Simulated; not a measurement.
# Li3LaBi2 (P-3m1): charge-density difference against the sublattices from a Python script

The task is a charge-density difference against the sublattices, for Li3LaBi2 (P-3m1).

All numbers are computed with an electronic-structure code through its Python package. Level of theory: DFT PBEsol, plane waves, PAW.

## Step 1: Starting point

It takes space group P-3m1 (No. 164, trigonal). The conventional cell has a = 4.701 Å, b = 4.701 Å, c = 7.543 Å, α = 90.00°, β = 90.00°, γ = 120.00°. Li (site symmetry 3m) has 4 Bi at 2.81 to 2.94 Å and 3 Li at 2.93 Å as nearest neighbours. Li (site symmetry -3m) has 6 Li at 2.93 Å and 6 Bi at 3.28 Å as nearest neighbours. Around La (site symmetry -3m) lie 6 Bi at 3.33 Å and 8 Li at 3.77 to 3.81 Å. Around Bi (site symmetry 3m) lie 4 Li at 2.81 to 2.94 Å.

No structure file is read: the coordinates are typed or built in the script.

## Step 2: The code

The input, drho.py:

```python
# -*- coding: utf-8 -*-
"""Density difference of Li3LaBi2 against its sublattices."""

from dataclasses import dataclass

import dft as az
import numpy as np


@dataclass(frozen=True)
class Settings:
    occupations: str = "fermi_dirac"
    width_ev: float = 0.15
    cutoff_ev: int = 460
    kgrid: tuple[int, ...] = (6, 6, 3)


opts = Settings()

VECTORS = np.array([
    [4.701, 0.0, 0.0],
    [-2.3505, 4.07118542, 0.0],
    [0.0, 0.0, 7.5431],
])
SITES = [
    ("Li", (1 / 3, 2 / 3, 0.646)),
    ("Li", (2 / 3, 1 / 3, 0.354)),
    ("Li", (0.0, 0.0, 0.5)),
    ("La", (0.0, 0.0, 0.0)),
    ("Bi", (1 / 3, 2 / 3, 0.25575)),
    ("Bi", (2 / 3, 1 / 3, 0.74425)),
]


def on_lattice(cell):
    crystal = az.Crystal(lattice=az.Lattice.of(cell))
    for symbol, position in SITES:
        crystal = crystal.atom(symbol, position)
    return crystal

# same cell, cutoff and mesh for the crystal and its parts
def solve(crystal):
    return (
        crystal.calculation()
        .functional(az.Functional.PBESOL)
        .occupations(opts.occupations, width=opts.width_ev)
        .basis(opts.cutoff_ev, grid_basis="typed")
        .kpoints(*opts.kgrid)
        .density()
        .run(threads=1)
    )


whole = solve(on_lattice(VECTORS))
difference = whole.density().channels[0].density_e_per_ang3.copy()
binding = whole.report["free_energy_ev"]
for element in ["Li", "La", "Bi"]:
    part = az.Crystal(lattice=az.Lattice.of(VECTORS))
    for symbol, position in SITES:
        if symbol == element:
            part = part.atom(symbol, position)
    alone = solve(part)
    difference -= alone.density().channels[0].density_e_per_ang3
    binding -= alone.report["free_energy_ev"]
    print(f"{element} sublattice: {alone.report['n_electrons']:g} electrons, {alone.report['n_iterations']} iterations")

voxel = abs(np.linalg.det(VECTORS)) / difference.size
print(f"energy of the crystal less its unpolarised sublattices: {binding / len(SITES):.4f} eV/atom")
print(f"net charge of the difference {difference.sum() * voxel:.5f} e, charge rearranged {0.5 * np.abs(difference).sum() * voxel:.3f} e")
print(f"extremes {difference.min():.4f} and {difference.max():.4f} e/A^3")
for (symbol, position) in SITES:
    index = tuple(int(round(p * n)) % n for p, n in zip(position, difference.shape))
    print(f"  change of the pseudo-density at the grid point nearest {symbol}: {difference[index]:+.4f} e/A^3")
```

## Step 3: The input behind the calls

The package turns the script's settings into the engine's input (first run):

```yaml
crystal:
  lattice:
    - [4.701, 0.0, 0.0]
    - [-2.3505, 4.07118542, 0.0]
    - [0.0, 0.0, 7.5431]
  atoms:
    - { symbol: Li, position: [0.3333333333333333, 0.6666666666666666, 0.646] }
    - { symbol: Li, position: [0.6666666666666666, 0.3333333333333333, 0.354] }
    - { symbol: Li, position: [0.0, 0.0, 0.5] }
    - { symbol: La, position: [0.0, 0.0, 0.0] }
    - { symbol: Bi, position: [0.3333333333333333, 0.6666666666666666, 0.25575] }
    - { symbol: Bi, position: [0.6666666666666666, 0.3333333333333333, 0.74425] }
basis:
  ecutwfc: 460.0
  fft_grid_basis: typed
kpoints:
  mp_grid:
    grid: [6, 6, 3]
hamiltonian:
  xc: pbesol
scf:
  occupations:
    method: fermi_dirac
    width: 0.15
output:
  write_density: true
```

## Step 4: Running it

Command:

```console
$ python drho.py
```

What it wrote:

```text
Li sublattice: 9 electrons, 7 iterations
La sublattice: 11 electrons, 11 iterations
Bi sublattice: 30 electrons, 7 iterations
energy of the crystal less its unpolarised sublattices: -2.1141 eV/atom
net charge of the difference 0.00000 e, charge rearranged 1.222 e
extremes -0.1736 and 0.0530 e/A^3
  change of the pseudo-density at the grid point nearest Li: -0.0283 e/A^3
  change of the pseudo-density at the grid point nearest Li: -0.0283 e/A^3
  change of the pseudo-density at the grid point nearest Li: -0.0434 e/A^3
  change of the pseudo-density at the grid point nearest La: -0.1736 e/A^3
  change of the pseudo-density at the grid point nearest Bi: -0.0209 e/A^3
  change of the pseudo-density at the grid point nearest Bi: -0.0209 e/A^3
```

It took 8.3 s on 1 thread of Arm Neoverse V2, shared host; peak memory 0.49 GiB.

## Step 5: Inputs of later runs

The engine's inputs for the other runs:

Run 2, against run 1:

```diff
@@ -10,3 +9,0 @@
-    - { symbol: La, position: [0.0, 0.0, 0.0] }
-    - { symbol: Bi, position: [0.3333333333333333, 0.6666666666666666, 0.25575] }
-    - { symbol: Bi, position: [0.6666666666666666, 0.3333333333333333, 0.74425] }
```

Run 3, against run 1:

```diff
@@ -7,3 +6,0 @@
-    - { symbol: Li, position: [0.3333333333333333, 0.6666666666666666, 0.646] }
-    - { symbol: Li, position: [0.6666666666666666, 0.3333333333333333, 0.354] }
-    - { symbol: Li, position: [0.0, 0.0, 0.5] }
@@ -11,2 +7,0 @@
-    - { symbol: Bi, position: [0.3333333333333333, 0.6666666666666666, 0.25575] }
-    - { symbol: Bi, position: [0.6666666666666666, 0.3333333333333333, 0.74425] }
```

Run 4, against run 1:

```diff
@@ -7,4 +6,0 @@
-    - { symbol: Li, position: [0.3333333333333333, 0.6666666666666666, 0.646] }
-    - { symbol: Li, position: [0.6666666666666666, 0.3333333333333333, 0.354] }
-    - { symbol: Li, position: [0.0, 0.0, 0.5] }
-    - { symbol: La, position: [0.0, 0.0, 0.0] }
```

## Step 6: What the script built

Run 4 starts from these 2 atoms:

```xyz
2
Lattice="4.701 0.000 0.000 -2.350 4.071 0.000 0.000 0.000 7.543" Properties=species:S:1:pos:R:3 pbc="T T T"
Bi    0.000    2.714    1.929
Bi    2.350    1.357    5.614
```

## Step 7: What each run gave

From the records of these 4 runs:

```csv
run,system,space group,energy (eV/atom),volume (Å³/atom),SCF cycles,CPU time (s)
1,Li3LaBi2 (6 atoms),P-3m1,-5209.8139,24.06,7,3.3
2,Li (3 atoms),P-3m1,-202.5299,48.12,7,0.89
3,La (1 atom),P6/mmm,-6158.7580,144.36,11,1.6
4,Bi (2 atoms),P-3m1,-12239.9255,72.18,7,1.7
```

Energies are free energies F = E - TS of the smeared occupations. Totals carry meaning only in balanced differences at one level of theory.

## Step 8: What came out

```
                    quantity            value
crystal less its sublattices  -2.1141 eV/atom
               runs compared                4
```

**Reading.** All 4 runs converged (7 to 11 cycles). Caveats:
- Spin-orbit coupling, which matters for elements this heavy, is left out.
- Grid values close to the nuclei reflect the PAW or pseudopotential construction, not the all-electron fields.
- Charge moved counts every rearrangement, bonding and polarisation too, and is no transfer between atoms; the bare sublattices are artificial references.
